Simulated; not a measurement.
# P in [Ne] 3s2 3p3: an all-electron calculation

Aim: the levels, the sizes of the orbitals and the parts of the energy of neutral phosphorus.

Program: a radial shooting solver on a logarithmic mesh, Libxc functionals. Level of theory: scalar-relativistic Kohn-Sham, PBEsol, spin-polarised, spherical densities, finite nucleus; open shells are filled with parallel spins first. These are calculated values, not measurements, unless marked.

## 1. What is computed

* element: phosphorus (Z = 15)
* charge: 0
* electrons: 15
* configuration: [Ne] 3s2 3p3
* nuclear rms radius: 3.1889 fm

The outer shells:

P
```
[Ne] core
3s [↑↓]
3p [↑ ][↑ ][↑ ]
```

## 2. Self-consistent calculation

The run's settings:

```text
Z 15
configuration [Ne] 3s2 3p3 4s0 3d0
relativity scalar-relativistic
functional pbe_sol,pbe_sol
spin polarised
nucleus finite rms 3.1889 fm
c 137.035999084
```

Launch:

```sh
$ python run_ks.py task.json out
```

The same process makes all the runs of this session.

**Question.** What will this run give?

**Answer**, as computed:

| quantity | value |
| --- | --- |
| total energy | -341.38082 hartree |
| exchange-correlation share of it | 6.58 % |
| −T/E | 1.0030 |
| highest occupied level | 3p up, -6.242 eV |
| most extended occupied level | 3p up, <r> = 2.33 bohr |
| radius at density 0.001 e/bohr³ | 4.22 bohr |
| maxima of the radial density | 3 |
| ionisation energy, NIST | 10.487 (exp.) eV |

What this shows: The radial density shows 3 maxima for 3 occupied principal shells. −T/E is 1.003: with relativity the kinetic term as defined here no longer equals −E. The top level binds by 6.242 eV, 60 % of the NIST ionisation energy of 10.487 eV; the potential of a semilocal functional falls off too fast, so its top eigenvalue is too shallow. Open shells are spherical and high-spin; term and fine-structure splittings are not resolved.

**Sources of the measured values.**

From NIST: ionisation energy of P 10.4867 eV.

Timing: the run behind this needed 0.1 s of wall time on one thread of Arm Neoverse V2. The host was shared with other jobs, which can slow a run.
